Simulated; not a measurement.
This script for a projected density of states of Na2S, space group Fm-3m with the program, Python API holds a mistake.

The script, `na2s.py`:
```python
"""Which atoms and shells make the states of Na2S."""

from collections import Counter
from dataclasses import dataclass
import json

import dft
import matplotlib.pyplot as plt
import numpy as np


@dataclass(frozen=True)
class Options:
    occupations: str = "fixed"
    xc: str = "PBE"


settings = Options()

cell = (
    dft.Lattice.from_parameters(4.629428, 4.629428, 4.629428, alpha=60.0, beta=60.0, gamma=60.0)
    .atom("Na", [0.25, 0.25, 0.25])
    .atom("Na", [0.75, 0.75, 0.75])
    .atom("S", [0.0, 0.0, 0.0])
)

calculation = (
    cell.calculation()
    .occupations(settings.occupations)
    .basis(40 * dft.bohr)
    .functional(settings.xc)
    .kpoints(4)  # sampling of the Brillouin zone
    .density_of_states(projected=True, method="smearing", broadening_width=0.15, energy_step=0.1)  # states per eV and cell
)
done = calculation.run(events_out="events.ndjson")
report = done.report
with open("events.ndjson") as stream:
    kinds = Counter(json.loads(line)["event"] for line in stream)
print("events:", {kind: kinds[kind] for kind in ("scf_iter", "scf_done", "notice", "finished")})

dos = done.density_of_states()
energy = np.asarray(dos.energies_ev) - dos.fermi_ev
curves = {}
for site in done.projected_density_of_states().sites:
    for shell in site.shells:
        weight = sum(np.sum(curve.g_bin_mean_per_ev, axis=0) for curve in shell.curves)
        name = f"{site.species} {shell.label}"
        curves[name] = curves.get(name, 0) + weight

window = (energy > -6) & (energy < 4)
fig, ax = plt.subplots(figsize=(5.5, 3.5))
for name, g in curves.items():
    if g[window].max() > 0.05:
        ax.plot(energy[window], g[window], label=name, lw=1)
        print(f"{name:8s} peak {g[window].max():7.3f} states/eV at {energy[window][g[window].argmax()]:6.2f} eV")
ax.set(xlabel="E - E_F (eV)", ylabel="states/eV")
ax.legend(fontsize=7)
fig.tight_layout()
fig.savefig("pdos.png", dpi=100)
```

Running `python na2s.py` prints:
```text
Traceback (most recent call last):
  File "na2s.py", line 30, in <module>
    .basis(40 * dft.bohr)
     ~~~~~^^^^^^^^^^^^^^^^^^
  ...
dft.errors.InputError: .basis: cutoff is an energy (a number in eV, or e.g. 30 * az.Ry), got a length: Length(angstrom=21.167088436119997)
```
(Library frames cut from the traceback.)

Find the fault and give the corrected script.

The fault: the cutoff is given as a length, not an energy. The correction:

```diff
--- before
+++ after
@@ -14,3 +14,5 @@
     occupations: str = "fixed"
+    cutoff: int = 420
     xc: str = "PBE"
+    n_empty: int = 12
 
@@ -29,5 +31,6 @@
     .occupations(settings.occupations)
-    .basis(40 * dft.bohr)
+    .basis(settings.cutoff)
     .functional(settings.xc)
     .kpoints(4)  # sampling of the Brillouin zone
+    .scf(extra_bands=settings.n_empty)
     .density_of_states(projected=True, method="smearing", broadening_width=0.15, energy_step=0.1)  # states per eV and cell
```

The mended script runs so:

```console
$ python na2s.py
events: {'scf_iter': 8, 'scf_done': 1, 'notice': 2, 'finished': 1}
Na 3S    peak   0.833 states/eV at  -1.36 eV
S 3S     peak   0.174 states/eV at   3.84 eV
S 3P     peak   5.722 states/eV at  -0.16 eV
```

Caveats:
- Semilocal gaps usually lie well under measured ones.
- Peaks are the largest values inside the energy window taken; deeper bands lie outside it.
- The crystal has a gap of about 2.48 eV on the mesh; any density of states at or just above the Fermi level is the tail of the broadening.
- The structure is a deposited one; some such entries were measured under pressure or heat, so a shift against it needn't be the functional's error alone.
- Curves are summed over the cell's atoms. Only shells that the potentials hold have channels, so projections don't add up to the total, least of all where a shell is missing (p of most metals); heights and places of peaks move with the mesh.
- The density of states is complete only as far up as bands were computed.
- Hardware and time: 1.1 s on 1 thread of AMD EPYC 9R45 96-Core Processor (Zen 5), on a shared host, peak memory 0.4 GiB.
